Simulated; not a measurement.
# GeH₃ (doublet): PBE, r2SCAN, PBE0, B3LYP, wB97M-V over vertical spin and charge gaps and displaced geometries, cc-pVTZ, part 2 of 3

Gaussian basis; cc-pVTZ, all electrons in the functionals. Earlier steps stand in the parts before.

### Step 17. PBE0, charge 1, triplet

in.yaml

```yaml
crystal:
  periodic: [false, false, false]
  atoms:
    - {symbol: Ge, position_ang: [0.000034, -0.000003, -0.018730]}
    - {symbol: H, position_ang: [1.465006, 0.016889, 0.452573]}
    - {symbol: H, position_ang: [-0.748285, 1.261093, 0.448403]}
    - {symbol: H, position_ang: [-0.719150, -1.277779, 0.448837]}
basis:
  gaussian: {orbitals: cc-pVTZ}
total_charge: 1
magnetization: {spin_polarized: true, initial_magnetization: 2}
hamiltonian: {xc: {name: PBE0}}
output: {orbitals: {seedname: orbitals}}
```

Run with:

```bash
dft run in.yaml --threads 1 --pin off --events-out ev --progress --plain --max-ram 2393MiB
```

Log (excerpt; [...] marks lines left out):

```text
Functional definition: PBE0
  name "PBE0"
  cite "Adamo & Barone, J. Chem. Phys. 110, 6158 (1999) doi:10.1063/1.478522"
  cite "Perdew, Burke & Ernzerhof, Phys. Rev. Lett. 77, 3865 (1996) doi:10.1103/PhysRevLett.77.3865"
  parent pbe
[...]
594 factors; their error is unknown
[...]
mean field -56547.15290485 eV, -2078.0695402162 hartree, gradient 1.0e-5 eV, S^2 2.006259; 5 other end points of the search recorded, 0 dependent functions left out
reference -56547.15293313 eV, -2078.0695412556 hartree; 18, 16 occupied and 67, 69 virtual orbitals, 594 factors
Total energy: -56547.15293313 eV, -2078.0695412556 hartree
```

Wall time 6.5 s (1 thread of Intel Xeon Platinum 8488C, shared host).

From the report: ⟨S²⟩ of the determinant 2.006 (pure triplet: 2.00).

From charge 0, doublet: +12.229 eV.

### Step 18. PBE0, displaced geometry v1

in.yaml

```yaml
crystal:
  periodic: [false, false, false]
  atoms:
    - {symbol: Ge, position_ang: [0.000158, -0.000101, -0.017546]}
    - {symbol: H, position_ang: [1.464297, 0.000648, 0.442604]}
    - {symbol: H, position_ang: [-0.701030, 1.304162, 0.395821]}
    - {symbol: H, position_ang: [-0.774672, -1.297524, 0.426057]}
basis:
  gaussian: {orbitals: cc-pVTZ}
magnetization: {spin_polarized: true, initial_magnetization: 1}
hamiltonian: {xc: {name: PBE0}}
output: {orbitals: {seedname: orbitals}}
```

The command is unchanged.

Log (excerpt; [...] marks lines left out):

```text
Functional definition: PBE0
  name "PBE0"
  cite "Adamo & Barone, J. Chem. Phys. 110, 6158 (1999) doi:10.1063/1.478522"
  cite "Perdew, Burke & Ernzerhof, Phys. Rev. Lett. 77, 3865 (1996) doi:10.1103/PhysRevLett.77.3865"
  parent pbe
[...]
594 factors; their error is unknown
[...]
mean field -56559.36548314 eV, -2078.5183441904 hartree, gradient 5.5e-5 eV, S^2 0.752352; 0 other end points of the search recorded, 0 dependent functions left out
reference -56559.36550911 eV, -2078.5183451448 hartree; 18, 17 occupied and 67, 68 virtual orbitals, 594 factors
Total energy: -56559.36550911 eV, -2078.5183451448 hartree
```

Run time: 1.3 s. Hardware: 1 thread of Intel Xeon Platinum 8488C, shared host.

From the report: ⟨S²⟩ of the determinant 0.752 (pure doublet: 0.75).

From charge 0, doublet: +0.016 eV.

### Step 19. PBE0, displaced geometry v2

in.yaml

```yaml
crystal:
  periodic: [false, false, false]
  atoms:
    - {symbol: Ge, position_ang: [0.003474, 0.001263, -0.019218]}
    - {symbol: H, position_ang: [1.303572, 0.026528, 0.463679]}
    - {symbol: H, position_ang: [-0.833098, 1.238309, 0.451329]}
    - {symbol: H, position_ang: [-0.720855, -1.355833, 0.469977]}
basis:
  gaussian: {orbitals: cc-pVTZ}
magnetization: {spin_polarized: true, initial_magnetization: 1}
hamiltonian: {xc: {name: PBE0}}
output: {forces: true, orbitals: {seedname: orbitals}}
```

Same command.

Log (excerpt; [...] marks lines left out):

```text
Functional definition: PBE0
  name "PBE0"
  cite "Adamo & Barone, J. Chem. Phys. 110, 6158 (1999) doi:10.1063/1.478522"
  cite "Perdew, Burke & Ernzerhof, Phys. Rev. Lett. 77, 3865 (1996) doi:10.1103/PhysRevLett.77.3865"
  parent pbe
[...]
594 factors; their error is unknown
[...]
mean field -56559.09144847 eV, -2078.5082736023 hartree, gradient 1.3e-5 eV, S^2 0.752241; 0 other end points of the search recorded, 0 dependent functions left out
[...]
Total energy: -56559.09147441 eV, -2078.5082745555 hartree
Atom 0 at     0.003474     0.001263    -0.019218 Å, force    -4.008001    -0.697028    -0.608453 eV/Å
Atom 1 at     1.303572     0.026528     0.463679 Å, force     3.334083     0.137114     1.164226 eV/Å
Atom 2 at    -0.833098     1.238309     0.451329 Å, force     0.246785    -0.331071    -0.168594 eV/Å
Atom 3 at    -0.720855    -1.355833     0.469977 Å, force     0.427132     0.890984    -0.387178 eV/Å
Dipole moment:     0.064089     0.025122    -0.001533 e Å
```

Wall time 2 s (1 thread of Intel Xeon Platinum 8488C, shared host).

From the report: ⟨S²⟩ of the determinant 0.752 (pure doublet: 0.75).

From charge 0, doublet: +0.290 eV.

### Step 20. B3LYP, charge 0, doublet

in.yaml

```yaml
crystal:
  periodic: [false, false, false]
  atoms:
    - {symbol: Ge, position_ang: [0.000034, -0.000003, -0.018730]}
    - {symbol: H, position_ang: [1.465006, 0.016889, 0.452573]}
    - {symbol: H, position_ang: [-0.748285, 1.261093, 0.448403]}
    - {symbol: H, position_ang: [-0.719150, -1.277779, 0.448837]}
basis:
  gaussian: {orbitals: cc-pVTZ}
magnetization: {spin_polarized: true, initial_magnetization: 1}
hamiltonian: {xc: {name: B3LYP}}
```

Launched as before.

Log (excerpt; [...] marks lines left out):

```text
Functional definition: B3LYP
  name "B3LYP"
  cite "Stephens, Devlin, Chabalowski & Frisch, J. Phys. Chem. 98, 11623 (1994) doi:10.1021/j100096a001"
  cite "Becke, Phys. Rev. A 38, 3098 (1988) doi:10.1103/PhysRevA.38.3098"
  cite "Lee, Yang & Parr, Phys. Rev. B 37, 785 (1988) doi:10.1103/PhysRevB.37.785"
  cite "Vosko, Wilk & Nusair, Can. J. Phys. 58, 1200 (1980) doi:10.1139/p80-159"
[...]
594 factors; their error is unknown
[...]
mean field -56568.06475099 eV, -2078.8380363875 hartree, gradient 2.7e-5 eV, S^2 0.751343; 0 other end points of the search recorded, 0 dependent functions left out
reference -56568.06495145 eV, -2078.8380437542 hartree; 18, 17 occupied and 67, 68 virtual orbitals, 594 factors
Total energy: -56568.06495145 eV, -2078.8380437542 hartree
```

Wall time 1.3 s (1 thread of Intel Xeon Platinum 8488C, shared host).

From the report: ⟨S²⟩ of the determinant 0.751 (pure doublet: 0.75).

### Step 21. B3LYP, charge 0, quartet

in.yaml, as its differences from that of step 20:

```diff
@@ -9,3 +9,3 @@
   gaussian: {orbitals: cc-pVTZ}
-magnetization: {spin_polarized: true, initial_magnetization: 1}
+magnetization: {spin_polarized: true, initial_magnetization: 3}
 hamiltonian: {xc: {name: B3LYP}}
```

Launched as before.

Log (excerpt; [...] marks lines left out):

```text
Functional definition: B3LYP
  name "B3LYP"
  cite "Stephens, Devlin, Chabalowski & Frisch, J. Phys. Chem. 98, 11623 (1994) doi:10.1021/j100096a001"
  cite "Becke, Phys. Rev. A 38, 3098 (1988) doi:10.1103/PhysRevA.38.3098"
  cite "Lee, Yang & Parr, Phys. Rev. B 37, 785 (1988) doi:10.1103/PhysRevB.37.785"
  cite "Vosko, Wilk & Nusair, Can. J. Phys. 58, 1200 (1980) doi:10.1139/p80-159"
[...]
594 factors; their error is unknown
[...]
mean field -56559.95697112 eV, -2078.5400809730 hartree, gradient 2.4e-6 eV, S^2 3.754340; 9 other end points of the search recorded, 0 dependent functions left out
reference -56559.95718385 eV, -2078.5400887905 hartree; 19, 16 occupied and 66, 69 virtual orbitals, 594 factors
Total energy: -56559.95718385 eV, -2078.5400887905 hartree
```

It took 11 s on 1 thread of Intel Xeon Platinum 8488C, shared host.

From the report: ⟨S²⟩ of the determinant 3.754 (pure quartet: 3.75).

From charge 0, doublet: +8.108 eV.

### Step 22. B3LYP, charge 1, singlet

in.yaml, as its differences from that of step 21:

```diff
@@ -9,3 +9,3 @@
   gaussian: {orbitals: cc-pVTZ}
-magnetization: {spin_polarized: true, initial_magnetization: 3}
+total_charge: 1
 hamiltonian: {xc: {name: B3LYP}}
```

Launched as before.

Log (excerpt; [...] marks lines left out):

```text
Functional definition: B3LYP
  name "B3LYP"
  cite "Stephens, Devlin, Chabalowski & Frisch, J. Phys. Chem. 98, 11623 (1994) doi:10.1021/j100096a001"
  cite "Becke, Phys. Rev. A 38, 3098 (1988) doi:10.1103/PhysRevA.38.3098"
  cite "Lee, Yang & Parr, Phys. Rev. B 37, 785 (1988) doi:10.1103/PhysRevB.37.785"
  cite "Vosko, Wilk & Nusair, Can. J. Phys. 58, 1200 (1980) doi:10.1139/p80-159"
[...]
594 factors; their error is unknown
[...]
mean field -56559.28263548 eV, -2078.5152995952 hartree, gradient 5.8e-5 eV, S^2 0.000000; 0 other end points of the search recorded, 0 dependent functions left out
reference -56559.28284327 eV, -2078.5153072313 hartree; 17, 17 occupied and 68, 68 virtual orbitals, 594 factors
Total energy: -56559.28284327 eV, -2078.5153072313 hartree
```

Run time: 0.69 s. Hardware: 1 thread of Intel Xeon Platinum 8488C, shared host.

From charge 0, doublet: +8.782 eV.

### Step 23. B3LYP, charge 1, triplet

in.yaml, as its differences from that of step 22:

```diff
@@ -10,2 +10,3 @@
 total_charge: 1
+magnetization: {spin_polarized: true, initial_magnetization: 2}
 hamiltonian: {xc: {name: B3LYP}}
```

The command is unchanged.

Log (excerpt; [...] marks lines left out):

```text
Functional definition: B3LYP
  name "B3LYP"
  cite "Stephens, Devlin, Chabalowski & Frisch, J. Phys. Chem. 98, 11623 (1994) doi:10.1021/j100096a001"
  cite "Becke, Phys. Rev. A 38, 3098 (1988) doi:10.1103/PhysRevA.38.3098"
  cite "Lee, Yang & Parr, Phys. Rev. B 37, 785 (1988) doi:10.1103/PhysRevB.37.785"
  cite "Vosko, Wilk & Nusair, Can. J. Phys. 58, 1200 (1980) doi:10.1139/p80-159"
[...]
594 factors; their error is unknown
[...]
mean field -56555.75861480 eV, -2078.3857942240 hartree, gradient 3.0e-6 eV, S^2 2.005706; 6 other end points of the search recorded, 0 dependent functions left out
reference -56555.75881878 eV, -2078.3858017199 hartree; 18, 16 occupied and 67, 69 virtual orbitals, 594 factors
Total energy: -56555.75881878 eV, -2078.3858017199 hartree
```

It took 9.5 s on 1 thread of Intel Xeon Platinum 8488C, shared host.

From the report: ⟨S²⟩ of the determinant 2.006 (pure triplet: 2.00).

From charge 0, doublet: +12.306 eV.

### Step 24. B3LYP, displaced geometry v1

in.yaml

```yaml
crystal:
  periodic: [false, false, false]
  atoms:
    - {symbol: Ge, position_ang: [0.000158, -0.000101, -0.017546]}
    - {symbol: H, position_ang: [1.464297, 0.000648, 0.442604]}
    - {symbol: H, position_ang: [-0.701030, 1.304162, 0.395821]}
    - {symbol: H, position_ang: [-0.774672, -1.297524, 0.426057]}
basis:
  gaussian: {orbitals: cc-pVTZ}
magnetization: {spin_polarized: true, initial_magnetization: 1}
hamiltonian: {xc: {name: B3LYP}}
```

Same command.

Log (excerpt; [...] marks lines left out):

```text
Functional definition: B3LYP
  name "B3LYP"
  cite "Stephens, Devlin, Chabalowski & Frisch, J. Phys. Chem. 98, 11623 (1994) doi:10.1021/j100096a001"
  cite "Becke, Phys. Rev. A 38, 3098 (1988) doi:10.1103/PhysRevA.38.3098"
  cite "Lee, Yang & Parr, Phys. Rev. B 37, 785 (1988) doi:10.1103/PhysRevB.37.785"
  cite "Vosko, Wilk & Nusair, Can. J. Phys. 58, 1200 (1980) doi:10.1139/p80-159"
[...]
594 factors; their error is unknown
[...]
mean field -56568.04802857 eV, -2078.8374218498 hartree, gradient 1.6e-5 eV, S^2 0.751387; 0 other end points of the search recorded, 0 dependent functions left out
reference -56568.04823059 eV, -2078.8374292741 hartree; 18, 17 occupied and 67, 68 virtual orbitals, 594 factors
Total energy: -56568.04823059 eV, -2078.8374292741 hartree
```

Wall time 1.4 s (1 thread of Intel Xeon Platinum 8488C, shared host).

From the report: ⟨S²⟩ of the determinant 0.751 (pure doublet: 0.75).

From charge 0, doublet: +0.017 eV.

### Step 25. B3LYP, displaced geometry v2

in.yaml

```yaml
crystal:
  periodic: [false, false, false]
  atoms:
    - {symbol: Ge, position_ang: [0.003474, 0.001263, -0.019218]}
    - {symbol: H, position_ang: [1.303572, 0.026528, 0.463679]}
    - {symbol: H, position_ang: [-0.833098, 1.238309, 0.451329]}
    - {symbol: H, position_ang: [-0.720855, -1.355833, 0.469977]}
basis:
  gaussian: {orbitals: cc-pVTZ}
magnetization: {spin_polarized: true, initial_magnetization: 1}
hamiltonian: {xc: {name: B3LYP}}
```

The command is unchanged.

Log (excerpt; [...] marks lines left out):

```text
Functional definition: B3LYP
  name "B3LYP"
  cite "Stephens, Devlin, Chabalowski & Frisch, J. Phys. Chem. 98, 11623 (1994) doi:10.1021/j100096a001"
  cite "Becke, Phys. Rev. A 38, 3098 (1988) doi:10.1103/PhysRevA.38.3098"
  cite "Lee, Yang & Parr, Phys. Rev. B 37, 785 (1988) doi:10.1103/PhysRevB.37.785"
  cite "Vosko, Wilk & Nusair, Can. J. Phys. 58, 1200 (1980) doi:10.1139/p80-159"
[...]
594 factors; their error is unknown
[...]
mean field -56567.77677687 eV, -2078.8274535336 hartree, gradient 3.0e-5 eV, S^2 0.751335; 0 other end points of the search recorded, 0 dependent functions left out
reference -56567.77697869 eV, -2078.8274609505 hartree; 18, 17 occupied and 67, 68 virtual orbitals, 594 factors
Total energy: -56567.77697869 eV, -2078.8274609505 hartree
```

Wall time 1.8 s (1 thread of Intel Xeon Platinum 8488C, shared host).

From the report: ⟨S²⟩ of the determinant 0.751 (pure doublet: 0.75).

From charge 0, doublet: +0.288 eV.

### Step 26. wB97M-V, charge 0, doublet

in.yaml

```yaml
crystal:
  periodic: [false, false, false]
  atoms:
    - {symbol: Ge, position_ang: [0.000034, -0.000003, -0.018730]}
    - {symbol: H, position_ang: [1.465006, 0.016889, 0.452573]}
    - {symbol: H, position_ang: [-0.748285, 1.261093, 0.448403]}
    - {symbol: H, position_ang: [-0.719150, -1.277779, 0.448837]}
basis:
  gaussian: {orbitals: cc-pVTZ}
magnetization: {spin_polarized: true, initial_magnetization: 1}
hamiltonian: {xc: {name: wB97M-V}}
output: {orbitals: {seedname: orbitals}}
```

Same command.

Log (excerpt; [...] marks lines left out):

```text
Functional definition: wB97M-V
  name "wB97M-V"
  cite "Mardirossian & Head-Gordon, J. Chem. Phys. 144, 214110 (2016) doi:10.1063/1.4952647"
  cite "Becke, J. Chem. Phys. 107, 8554 (1997) doi:10.1063/1.475007"
  cite "Vydrov & Van Voorhis, J. Chem. Phys. 133, 244103 (2010) doi:10.1063/1.3521275"
  # Of w^i u^j: cxij and so on, Table III.
[...]
  gx(w, u) = 1 - cx + cx01*u + cx10*w
[...]
      + integral(e_c_pw_mod_opposite_spin*gos(b97_w_opposite, b97_u_opposite)) + vv10(b, c)
587 factors; their error is unknown
134 factors; integrals over basis functions are off by at most 7.5e-6 eV
[...]
mean field -56563.07409881 eV, -2078.6546333027 hartree, gradient 5.3e-5 eV, S^2 0.751289; 0 other end points of the search recorded, 0 dependent functions left out
reference -56563.07413763 eV, -2078.6546347292 hartree; 18, 17 occupied and 67, 68 virtual orbitals, 587 factors
Total energy: -56563.07413763 eV, -2078.6546347292 hartree
```

Run time: 4.2 s. Hardware: 1 thread of Intel Xeon Platinum 8488C, shared host; peak memory 0.26 GiB.

From the report: ⟨S²⟩ of the determinant 0.751 (pure doublet: 0.75).

### Step 27. wB97M-V, charge 0, quartet

in.yaml, as its differences from that of step 26:

```diff
@@ -9,3 +9,3 @@
   gaussian: {orbitals: cc-pVTZ}
-magnetization: {spin_polarized: true, initial_magnetization: 1}
+magnetization: {spin_polarized: true, initial_magnetization: 3}
 hamiltonian: {xc: {name: wB97M-V}}
```

The command is unchanged.

Log (excerpt; [...] marks lines left out):

```text
Functional definition: wB97M-V
  name "wB97M-V"
  cite "Mardirossian & Head-Gordon, J. Chem. Phys. 144, 214110 (2016) doi:10.1063/1.4952647"
  cite "Becke, J. Chem. Phys. 107, 8554 (1997) doi:10.1063/1.475007"
  cite "Vydrov & Van Voorhis, J. Chem. Phys. 133, 244103 (2010) doi:10.1063/1.3521275"
  # Of w^i u^j: cxij and so on, Table III.
[...]
  gx(w, u) = 1 - cx + cx01*u + cx10*w
[...]
      + integral(e_c_pw_mod_opposite_spin*gos(b97_w_opposite, b97_u_opposite)) + vv10(b, c)
587 factors; their error is unknown
134 factors; integrals over basis functions are off by at most 7.5e-6 eV
[...]
mean field -56554.74698688 eV, -2078.3486175834 hartree, gradient 5.5e-6 eV, S^2 3.753185; 8 other end points of the search recorded, 0 dependent functions left out
reference -56554.74702413 eV, -2078.3486189525 hartree; 19, 16 occupied and 66, 69 virtual orbitals, 587 factors
Total energy: -56554.74702413 eV, -2078.3486189525 hartree
```

Run time: 20 s. Hardware: 1 thread of Intel Xeon Platinum 8488C, shared host; peak memory 0.33 GiB.

From the report: ⟨S²⟩ of the determinant 3.753 (pure quartet: 3.75).

From charge 0, doublet: +8.327 eV.

### Step 28. wB97M-V, charge 1, singlet

in.yaml, as its differences from that of step 27:

```diff
@@ -9,4 +9,4 @@
   gaussian: {orbitals: cc-pVTZ}
-magnetization: {spin_polarized: true, initial_magnetization: 3}
+total_charge: 1
 hamiltonian: {xc: {name: wB97M-V}}
-output: {orbitals: {seedname: orbitals}}
+output: {forces: true, orbitals: {seedname: orbitals}}
```

Same command.

Log (excerpt; [...] marks lines left out):

```text
Functional definition: wB97M-V
  name "wB97M-V"
  cite "Mardirossian & Head-Gordon, J. Chem. Phys. 144, 214110 (2016) doi:10.1063/1.4952647"
  cite "Becke, J. Chem. Phys. 107, 8554 (1997) doi:10.1063/1.475007"
  cite "Vydrov & Van Voorhis, J. Chem. Phys. 133, 244103 (2010) doi:10.1063/1.3521275"
  # Of w^i u^j: cxij and so on, Table III.
[...]
  gx(w, u) = 1 - cx + cx01*u + cx10*w
[...]
Total energy: -56554.42058709 eV, -2078.3366226124 hartree
Atom 0 at     0.000034    -0.000003    -0.018730 Å, force    -0.005835     0.000492     3.269682 eV/Å
Atom 1 at     1.465006     0.016889     0.452573 Å, force     0.066994     0.000582    -1.089789 eV/Å
Atom 2 at    -0.748285     1.261093     0.448403 Å, force    -0.031226     0.055832    -1.089956 eV/Å
Atom 3 at    -0.719150    -1.277779     0.448837 Å, force    -0.029933    -0.056906    -1.089937 eV/Å
Dipole moment:     0.000247    -0.000021    -0.136910 e Å
```

Wall time 3.1 s (1 thread of Intel Xeon Platinum 8488C, shared host).

From charge 0, doublet: +8.654 eV.

### Step 29. wB97M-V, charge 1, triplet

in.yaml, as its differences from that of step 28:

```diff
@@ -10,3 +10,4 @@
 total_charge: 1
+magnetization: {spin_polarized: true, initial_magnetization: 2}
 hamiltonian: {xc: {name: wB97M-V}}
-output: {forces: true, orbitals: {seedname: orbitals}}
+output: {orbitals: {seedname: orbitals}}
```

Same command.

Log (excerpt; [...] marks lines left out):

```text
Functional definition: wB97M-V
  name "wB97M-V"
  cite "Mardirossian & Head-Gordon, J. Chem. Phys. 144, 214110 (2016) doi:10.1063/1.4952647"
  cite "Becke, J. Chem. Phys. 107, 8554 (1997) doi:10.1063/1.475007"
  cite "Vydrov & Van Voorhis, J. Chem. Phys. 133, 244103 (2010) doi:10.1063/1.3521275"
  # Of w^i u^j: cxij and so on, Table III.
[...]
  gx(w, u) = 1 - cx + cx01*u + cx10*w
[...]
      + integral(e_c_pw_mod_opposite_spin*gos(b97_w_opposite, b97_u_opposite)) + vv10(b, c)
587 factors; their error is unknown
134 factors; integrals over basis functions are off by at most 7.5e-6 eV
[...]
mean field -56550.71739394 eV, -2078.2005327742 hartree, gradient 6.6e-6 eV, S^2 2.005001; 4 other end points of the search recorded, 0 dependent functions left out
reference -56550.71743284 eV, -2078.2005342040 hartree; 18, 16 occupied and 67, 69 virtual orbitals, 587 factors
Total energy: -56550.71743284 eV, -2078.2005342040 hartree
```

Wall time 23 s (1 thread of Intel Xeon Platinum 8488C, shared host); peak memory 0.31 GiB.

From the report: ⟨S²⟩ of the determinant 2.005 (pure triplet: 2.00).

From charge 0, doublet: +12.357 eV.

### Step 30. wB97M-V, displaced geometry v1

in.yaml

```yaml
crystal:
  periodic: [false, false, false]
  atoms:
    - {symbol: Ge, position_ang: [0.000158, -0.000101, -0.017546]}
    - {symbol: H, position_ang: [1.464297, 0.000648, 0.442604]}
    - {symbol: H, position_ang: [-0.701030, 1.304162, 0.395821]}
    - {symbol: H, position_ang: [-0.774672, -1.297524, 0.426057]}
basis:
  gaussian: {orbitals: cc-pVTZ}
magnetization: {spin_polarized: true, initial_magnetization: 1}
hamiltonian: {xc: {name: wB97M-V}}
output: {orbitals: {seedname: orbitals}}
```

The command is unchanged.

Log (excerpt; [...] marks lines left out):

```text
Functional definition: wB97M-V
  name "wB97M-V"
  cite "Mardirossian & Head-Gordon, J. Chem. Phys. 144, 214110 (2016) doi:10.1063/1.4952647"
  cite "Becke, J. Chem. Phys. 107, 8554 (1997) doi:10.1063/1.475007"
  cite "Vydrov & Van Voorhis, J. Chem. Phys. 133, 244103 (2010) doi:10.1063/1.3521275"
  # Of w^i u^j: cxij and so on, Table III.
[...]
  gx(w, u) = 1 - cx + cx01*u + cx10*w
[...]
      + integral(e_c_pw_mod_opposite_spin*gos(b97_w_opposite, b97_u_opposite)) + vv10(b, c)
587 factors; their error is unknown
134 factors; integrals over basis functions are off by at most 6.7e-6 eV
[...]
mean field -56563.05230185 eV, -2078.6538322790 hartree, gradient 9.8e-6 eV, S^2 0.751338; 0 other end points of the search recorded, 0 dependent functions left out
reference -56563.05234062 eV, -2078.6538337040 hartree; 18, 17 occupied and 67, 68 virtual orbitals, 587 factors
Total energy: -56563.05234062 eV, -2078.6538337040 hartree
```

Wall time 4.6 s (1 thread of Intel Xeon Platinum 8488C, shared host); peak memory 0.26 GiB.

From the report: ⟨S²⟩ of the determinant 0.751 (pure doublet: 0.75).

From charge 0, doublet: +0.022 eV.

(Part 2 of 3 ends here.)
